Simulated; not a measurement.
# VOCl3 on SiC (110), part 3 of 4

The task, for SiC: adsorb VOCl3 from several starts and take the binding apart.

DFT PBE+D3(BJ), scalar-relativistic, plane waves, PAW. The steps go on from the part before.

### Step 4. VOCl3, donor, over a bridge (Si-C) site

The COD entry's cell or inner coordinates are ideal or old and differ from later refinements, so a difference from it is no clean test against experiment.

Input file input.yaml:

```yaml
crystal:
  lattice:
    - [6.1499993395, 0.0, 0.0]
    - [0.0, 8.6974124746, 0.0]
    - [0.0, 0.0, 26.4432993395]
  atoms:
    - { symbol: Si, position: [0.25, 0.75, 0.3025341088] }
    - { symbol: Si, position: [0.25, 0.25, 0.3025341088] }
    - { symbol: Si, position: [0.75, 0.75, 0.3025341088] }
    - { symbol: Si, position: [0.75, 0.25, 0.3025341088] }
    - { symbol: C, position: [0.5, 0.125, 0.3025341088] }
    - { symbol: C, position: [0.5, 0.625, 0.3025341088] }
    - { symbol: C, position: [0.0, 0.125, 0.3025341088] }
    - { symbol: C, position: [0.0, 0.625, 0.3025341088] }
    - { symbol: Si, position: [0.5, 0.5, 0.3606773766] }
    - { symbol: Si, position: [0.5, 0.0, 0.3606773766] }
    - { symbol: Si, position: [0.0, 0.5, 0.3606773766] }
    - { symbol: Si, position: [0.0, 0.0, 0.3606773766] }
    - { symbol: C, position: [0.75, 0.875, 0.3606773766] }
    - { symbol: C, position: [0.75, 0.375, 0.3606773766] }
    - { symbol: C, position: [0.25, 0.875, 0.3606773766] }
    - { symbol: C, position: [0.25, 0.375, 0.3606773766] }
    - { symbol: Si, position: [0.75, 0.2458310477, 0.4182444747] }
    - { symbol: Si, position: [0.75, 0.7458310477, 0.4182444747] }
    - { symbol: Si, position: [0.25, 0.2458310477, 0.4182444747] }
    - { symbol: Si, position: [0.25, 0.7458310477, 0.4182444747] }
    - { symbol: C, position: [0.0, 0.6217759473, 0.4194499347] }
    - { symbol: C, position: [0.0, 0.1217759473, 0.4194499347] }
    - { symbol: C, position: [0.5, 0.6217759473, 0.4194499347] }
    - { symbol: C, position: [0.5, 0.1217759473, 0.4194499347] }
    - { symbol: Si, position: [0.0, -0.0017934021, 0.4792463904] }
    - { symbol: Si, position: [0.0, 0.4982065979, 0.4792463904] }
    - { symbol: Si, position: [0.5, -0.0017934021, 0.4792463904] }
    - { symbol: Si, position: [0.5, 0.4982065979, 0.4792463904] }
    - { symbol: C, position: [0.25, 0.3754557946, 0.4774242032] }
    - { symbol: C, position: [0.25, 0.8754557946, 0.4774242032] }
    - { symbol: C, position: [0.75, 0.3754557946, 0.4774242032] }
    - { symbol: C, position: [0.75, 0.8754557946, 0.4774242032] }
    - { symbol: Si, position: [0.25, 0.7227765968, 0.5261512907] }
    - { symbol: Si, position: [0.25, 0.2227765968, 0.5261512907] }
    - { symbol: Si, position: [0.75, 0.7227765968, 0.5261512907] }
    - { symbol: Si, position: [0.75, 0.2227765968, 0.5261512907] }
    - { symbol: C, position: [0.5, 0.1246887761, 0.5360254868] }
    - { symbol: C, position: [0.5, 0.6246887761, 0.5360254868] }
    - { symbol: C, position: [0.0, 0.1246887761, 0.5360254868] }
    - { symbol: C, position: [0.0, 0.6246887761, 0.5360254868] }
    - { symbol: V, position: [0.625, 0.1737326864, 0.6880488765] }
    - { symbol: O, position: [0.625, 0.1737326864, 0.62829839] }
    - { symbol: Cl, position: [0.3847346146, 0.331696617, 0.715023574] }
    - { symbol: Cl, position: [0.9385831265, 0.2418804024, 0.715023574] }
    - { symbol: Cl, position: [0.5516662451, -0.0523809539, 0.715023574] }
basis:
  ecutwfc: 420
kpoints:
  mp_grid: { grid: [3, 2, 1] }
hamiltonian:
  xc: pbe
  dispersion: d3bj
scf:
  occupations: { method: gaussian, width: 0.05 }
output:
  forces: true
  eigenvalues: true
  write_density: true
  write_potential: true
  elf: true
  volumetric_format: npy
relax:
  adjacent_minimum: "off"
  f_tol: 0.04
  max_steps: 100
  constraints: [{ sites: [0, 1, 2, 3, 4, 5, 6, 7, 8, 9, 10, 11, 12, 13, 14, 15] }]
efield:
  axis: 3
  dipole_correction: true
  ramp_width: 0.04
```

Launch:

```
$ dft run input.yaml --threads 4 --pin off --max-ram 10240MiB --backend cpu --events-out ev --progress --plain --runs-dir out
```

Output:

```text
Warning: RAYON_NUM_THREADS=4 ignored (pool sized by the plan → 4); use --threads N
Engine: dft, x86_64-unknown-linux-gnu
Pseudopotentials: kind: paw
Pseudopotential: Si, paw, valence charge 4, recommended cutoff 420 eV (normal), Si.paw
Pseudopotential: C, paw, valence charge 4, recommended cutoff 420 eV (normal), C.paw
Pseudopotential: V, paw, valence charge 13, recommended cutoff 420 eV (normal), V.paw
Pseudopotential: O, paw, valence charge 6, recommended cutoff 420 eV (normal), O.paw
Pseudopotential: Cl, paw, valence charge 7, recommended cutoff 420 eV (normal), Cl.paw
Functional definition: PBE
  parameter kappa = 0.804
  parameter beta = 0.06672455060314922
  exchange = pbe_x(kappa = kappa, mu = beta*pi^2/3)
  correlation = pbe_c(beta = beta)
Crystal: 45 atoms, lattice volume = 1414.428 Å³
Basis set: ecut = 420 eV, 27681 PW (Γ), exchange–correlation on 90×120×360 points (8 copies of the dense FFT grid, shifted against one another)
Bands: 145, of which v1, the nominal top of the filled ones, is band 100 counted from 1 (99 counted from 0)
Symmetry: 1 space group operations
Space group: P1 (ITA 1), of the structure as read, at distance tolerance 1.1e-4 Å
k-points: 4 of 6 (time reversal used)
Non-local potential: Si, projectors of the file, l = 0: 2, l = 1: 2, l = 2: 2
Non-local potential: C, projectors of the file, l = 0: 2, l = 1: 2, l = 2: 1
Non-local potential: V, projectors of the file, l = 0: 3, l = 1: 2, l = 2: 3, l = 3: 1
Non-local potential: O, projectors of the file, l = 0: 2, l = 1: 2, l = 2: 1
Non-local potential: Cl, projectors of the file, l = 0: 2, l = 1: 2, l = 2: 2
PAW form: soft (Blöchl's): semilocal exchange-correlation on the pseudo side does not see the compensation charge
PAW one-centre angular grid: Si, 110 points (default); XC on 64 Gauss nodes
PAW one-centre angular grid: C, 110 points (default); XC on 64 Gauss nodes
PAW one-centre angular grid: V, 590 points (default); XC on 64 Gauss nodes
PAW one-centre angular grid: O, 110 points (default); XC on 64 Gauss nodes
PAW one-centre angular grid: Cl, 110 points (default); XC on 64 Gauss nodes
Initial density: superposition of atomic densities (neutral atoms: chi_scale 0, normalization atom), corrected by the library's trained network
Initial wavefunctions: pseudopotential atomic-orbital guess
Functional: x = pbe(κ = 0.804, μ = 0.2195149727645171), c = pbe(β = 0.06672455060314922)
SCF iter   1: F=—  HF=-24453.619699 eV  |F-HF|=—  |Δ(HF+E_count)|=         —  Δρ=5.37e-3  dr2=9.10e-1  ethr=1.77e-3  p=-0.056 e·Å  D=-7.11e-3 V/Å  ΔV_dip=0.19 eV  dr2_dipole=4.02e-2  V_vac-E_F(+/−)=5.30/5.11 eV  ⟨swp⟩=7.2  Hψ=3067  notcnv=0  defer=96
efield: sawtooth ramp at fractional position 0.9888 (placed from the atoms, in the widest stretch of the axis that holds none; the zero of the levels goes with the place), width 0.0400; the density the first Hamiltonian is built on has a dipole p = -0.056 e·Å; the dipole correction subtracts the counter field D = -7.11e-3 V/Å, which shifts the + side's vacuum level by +0.19 eV against the − side's; the planar-averaged density in the ramp window peaks in size at 2.2e-5 e/Å³
preconditioner: auto → LDOS  [insulator: Δε(μ)=0.093 eV  Ē_g=10.429 eV  σ=0.050 eV  W_gap=0.81  n_scr=178 (ndim 8)  ℏωp=13.7 eV  f_vac=0.544  D(μ)=4.05/eV (n_scr^D=6)  ε∞_Penn≈2.7  β→1.0]
SCF iter   2: F=—  HF=-24453.600633 eV  |F-HF|=—  |Δ(HF+E_count)|=   1.91e-2  Δρ=5.94e-3  dr2=9.55e-1  ethr=4.55e-4  p=-0.139 e·Å  D=-1.78e-2 V/Å  ΔV_dip=0.47 eV  dr2_dipole=1.35e-1  V_vac-E_F(+/−)=5.24/4.77 eV  ⟨swp⟩=3.0  Hψ=1096  notcnv=0  defer=155
SCF iter   3: F=—  HF=-24453.491788 eV  |F-HF|=—  |Δ(HF+E_count)|=   1.09e-1  Δρ=3.36e-3  dr2=2.01e-1  ethr=4.55e-4  p=-0.059 e·Å  D=-7.59e-3 V/Å  ΔV_dip=0.20 eV  dr2_dipole=7.63e-3  V_vac-E_F(+/−)=5.17/4.97 eV  ⟨swp⟩=2.0  Hψ=834  notcnv=0  defer=155
[... 87 lines left out ...]
  atom  38  C     -0.00040098     0.00186192     0.00435631
  atom  39  C      0.00916242    -0.00663157    -0.00148952
  atom  40  C      0.00363902     0.01844405    -0.00008020
  atom  41  V      0.00340042     0.02183028    -0.00792585
  atom  42  O     -0.00962185    -0.03437492    -0.00607749
  atom  43  Cl    -0.00020675    -0.00539711    -0.01162206
  atom  44  Cl     0.00350890     0.00117186     0.01465060
  atom  45  Cl    -0.00226409    -0.00424659    -0.00675899
  max |Σ_I F_I| component: 2.27e-5 eV/Å
--- Band table (eV) ---
[... 4 lines left out ...]
--- Relaxed structure (53 steps of the walk, 52 accepted, 0 SCFs on fresh bases) ---
  F+E_penalty+E_count = -24457.51122885 eV   max|allowed force component| = 3.437e-2 eV/Å
  atoms:
    - { symbol: Si, position: [0.25000000000000006, 0.7500000000000002, 0.30253410880000003] }
    - { symbol: Si, position: [0.25000000000000006, 0.25000000000000006, 0.30253410880000003] }
    - { symbol: Si, position: [0.7500000000000001, 0.7500000000000002, 0.30253410880000003] }
    - { symbol: Si, position: [0.7500000000000001, 0.25000000000000006, 0.30253410880000003] }
    - { symbol: C, position: [0.5000000000000001, 0.12500000000000003, 0.30253410880000003] }
    - { symbol: C, position: [0.5000000000000001, 0.6250000000000001, 0.30253410880000003] }
    - { symbol: C, position: [0.0, 0.12500000000000003, 0.30253410880000003] }
    - { symbol: C, position: [0.0, 0.6250000000000001, 0.30253410880000003] }
    - { symbol: Si, position: [0.5000000000000001, 0.5000000000000001, 0.36067737660000004] }
    - { symbol: Si, position: [0.5000000000000001, 0.0, 0.36067737660000004] }
    - { symbol: Si, position: [0.0, 0.5000000000000001, 0.36067737660000004] }
    - { symbol: Si, position: [0.0, 0.0, 0.36067737660000004] }
    - { symbol: C, position: [0.7500000000000001, 0.8750000000000002, 0.36067737660000004] }
    - { symbol: C, position: [0.7500000000000001, 0.3750000000000001, 0.36067737660000004] }
    - { symbol: C, position: [0.25000000000000006, 0.8750000000000002, 0.36067737660000004] }
    - { symbol: C, position: [0.25000000000000006, 0.3750000000000001, 0.36067737660000004] }
    - { symbol: Si, position: [0.7498884882038106, 0.24658527934760008, 0.4189406524225403] }
    - { symbol: Si, position: [0.7488490830959751, 0.7471027436620403, 0.4187222236475682] }
    - { symbol: Si, position: [0.2509058012135179, 0.24739540285072095, 0.4191649325756558] }
    - { symbol: Si, position: [0.25044391050142545, 0.7454035894060576, 0.41811147640017654] }
    - { symbol: C, position: [-0.0008862640861536246, 0.6234662663778799, 0.4193572633869068] }
    - { symbol: C, position: [0.0014387354104254525, 0.12356281356195296, 0.41876836014779095] }
    - { symbol: C, position: [0.5000566436963007, 0.6226002420408036, 0.41909904247946644] }
    - { symbol: C, position: [0.4997633988934457, 0.12264444374593927, 0.418953738707788] }
    - { symbol: Si, position: [-0.0004113810349860377, -0.0009392035266646062, 0.4782160225024729] }
    - { symbol: Si, position: [-0.0008211790632082808, 0.494413726839637, 0.47680644615474493] }
    - { symbol: Si, position: [0.4989922549663547, -0.0006269012503747106, 0.47889982609562526] }
    - { symbol: Si, position: [0.501790866796391, 0.49785841774448514, 0.4783833365357168] }
    - { symbol: C, position: [0.250930430599556, 0.37571231025839075, 0.4776081020326725] }
    - { symbol: C, position: [0.24895444667898642, 0.8726697900617812, 0.47717532692505865] }
    - { symbol: C, position: [0.7494295021612831, 0.3736466503403195, 0.47697028645642214] }
    - { symbol: C, position: [0.7508652512309923, 0.8767045476834662, 0.47620597632770817] }
    - { symbol: Si, position: [0.25863574253191957, 0.7223972809350402, 0.5264771105046279] }
    - { symbol: Si, position: [0.24668826606653127, 0.23404208893053188, 0.5324051525400191] }
    - { symbol: Si, position: [0.748441205422903, 0.7476657636319032, 0.5318668702929232] }
    - { symbol: Si, position: [0.7461818583163184, 0.23453841381843932, 0.5330380619279278] }
    - { symbol: C, position: [0.49574244757752073, 0.12645791848694238, 0.5334960805338697] }
    - { symbol: C, position: [0.510716248053888, 0.6258963042283721, 0.5353049623259024] }
    - { symbol: C, position: [-0.0029271611691278395, 0.12767946265567548, 0.5320028461398968] }
    - { symbol: C, position: [-0.001816823737857142, 0.6236032373526275, 0.5354781073317993] }
    - { symbol: V, position: [0.8888849132055423, 0.5162812092007907, 0.5986010021129821] }
    - { symbol: O, position: [0.7516696808085084, 0.35255828266888795, 0.5858239351126462] }
    - { symbol: Cl, position: [0.7740521297811723, 0.8485619787036247, 0.6039281044319393] }
    - { symbol: Cl, position: [1.2264166136635193, 0.3796272882541924, 0.6022613429397793] }
    - { symbol: Cl, position: [0.9157500884327441, 0.5617603237238028, 0.6793817517524886] }
```

It took 18 min on 4 threads of Intel Xeon 6975P-C (Granite Rapids), shared host; peak memory 3.4 GiB.

Step by step:

| step | energy from step 1 (eV/cell) | largest force component (eV/Å) |
| --- | --- | --- |
| 1 | 0.0000 | 0.5478 |
| 2 | -0.1387 | 0.3588 |
| 3 | -0.2069 | 0.3503 |
| 4 | -0.2967 | 0.2769 |
| 5 | -0.3688 | 0.3288 |
| 6 | -0.4411 | 0.2705 |
| 7 | -0.5207 | 0.2760 |
| 8 | -0.6265 | 0.4374 |
| 9 | -0.7637 | 0.6910 |
| 10 | -0.9275 | 0.9739 |
| 11 | -1.1087 | 1.2670 |
| 12 | -1.2771 | 1.3336 |
| 13 | -1.5094 | 0.4561 |
| 14 | -1.5746 | 0.2786 |
| 15 | -1.6092 | 0.1489 |
| 16 | -1.6309 | 0.0876 |
| 17 | -1.6474 | 0.1258 |
| 18 | -1.6581 | 0.1580 |
| 19 | -1.6662 | 0.1885 |
| 20 | -1.6723 | 0.1933 |
| 21 | -1.6775 | 0.1498 |
| 22 | -1.6671 | 0.4731 |
| 23 | -1.6830 | 0.0482 |
| 24 | -1.6856 | 0.0147 |
| 25 | -1.6892 | 0.0794 |
| 26 | -1.6952 | 0.2121 |
| 27 | -1.7038 | 0.3346 |
| 28 | -1.7184 | 0.4137 |
| 29 | -1.7357 | 0.4685 |
| 30 | -1.7574 | 0.5473 |
| 31 | -1.7831 | 0.6043 |
| 32 | -1.8175 | 0.6811 |
| 33 | -1.8603 | 0.7215 |
| 34 | -1.9192 | 0.8208 |
| 35 | -2.0002 | 0.8868 |
| 36 | -2.1103 | 0.9304 |
| 37 | -2.2428 | 0.9026 |
| 38 | -2.3988 | 0.8420 |
| 39 | -2.5498 | 0.6700 |
| 40 | -2.7672 | 0.6103 |
| 41 | -2.9208 | 0.4049 |
| 42 | -3.0705 | 0.3688 |
| 43 | -3.2558 | 0.4716 |
| 44 | -3.4650 | 0.4553 |
| 45 | -3.6476 | 0.4242 |
| 46 | -3.7728 | 0.2820 |
| 47 | -3.8768 | 0.3288 |
| 48 | -3.9616 | 0.4117 |
| 49 | -4.0112 | 0.3252 |
| 50 | -4.0375 | 0.3057 |
| 51 | -4.0450 | 0.1387 |
| 52 | -4.0471 | 0.0826 |
| 53 | -4.0478 | 0.0344 |

Step 1 is the start. Step 22 was tried and not accepted.

This gives work function 5.56 eV (top face), 4.93 eV (bottom face); gap on the mesh 0.05 eV, too small against the smearing to count; dipole along +c -0.186 e·Å per cell.

Density in a lattice plane of the grid's cell (edges 8.70 and 26.44 Å, at 0.750 of the third edge), which holds Si and C and O and Cl.

Values in e/Å³, 12 rows by 6 columns:
```
0.00 0.00 0.00 0.00 0.00 0.00
0.00 0.00 0.00 0.00 0.00 0.00
0.00 0.00 0.00 0.00 0.00 0.00
0.00 0.00 0.01 0.27 0.11 0.03
0.09 0.06 6.46 0.47 0.14 1.70
0.20 0.20 1.16 0.20 0.19 1.16
0.05 0.35 0.36 0.05 0.35 0.36
0.16 0.20 0.99 0.16 0.20 0.99
0.01 0.05 0.04 0.01 0.05 0.04
0.00 0.00 0.00 0.00 0.00 0.00
0.00 0.00 0.00 0.00 0.00 0.00
0.00 0.00 0.00 0.00 0.00 0.00
```
Columns run along the first of these edges and rows up along the second, over one cell in 6 and 12 even steps from the bottom left corner. Atoms in the plane (fractional): Si at (0.75, 0.30), Si at (0.25, 0.30), C at (0.88, 0.36), C at (0.38, 0.36), Si at (0.25, 0.42), Si at (0.75, 0.42), C at (0.37, 0.48), C at (0.88, 0.48), Si at (0.75, 0.53), Si at (0.23, 0.53), O at (0.35, 0.59), Cl at (0.85, 0.60).

ELF in the same plane.

Ten even steps from '0' (0.00) to '9' (0.82):
```
00000000
00000000
00000000
00000000
00001000
00029910
20005528
70792097
04260325
32893179
31892189
03380338
60736173
03680368
01740164
00000000
00000000
00000000
00000000
00000000
```
Columns run along the first of these edges and rows up along the second, over one cell in 8 and 20 even steps from the bottom left corner. Atoms in the plane (fractional): Si at (0.75, 0.30), Si at (0.25, 0.30), C at (0.88, 0.36), C at (0.38, 0.36), Si at (0.25, 0.42), Si at (0.75, 0.42), C at (0.37, 0.48), C at (0.88, 0.48), Si at (0.75, 0.53), Si at (0.23, 0.53), O at (0.35, 0.59), Cl at (0.85, 0.60).

Both are smooth fields of the valence electrons: close to the nuclei they are not physical.

Outside the cores ELF peaks at 0.93 on the C–Si line, 0.9 Å from C; 0.93 on the Si–C line, 0.9 Å from Si; 0.92 beside Cl, off the lines to its neighbours, 0.8 Å from Cl.

(Continued in part 4 of 4.)
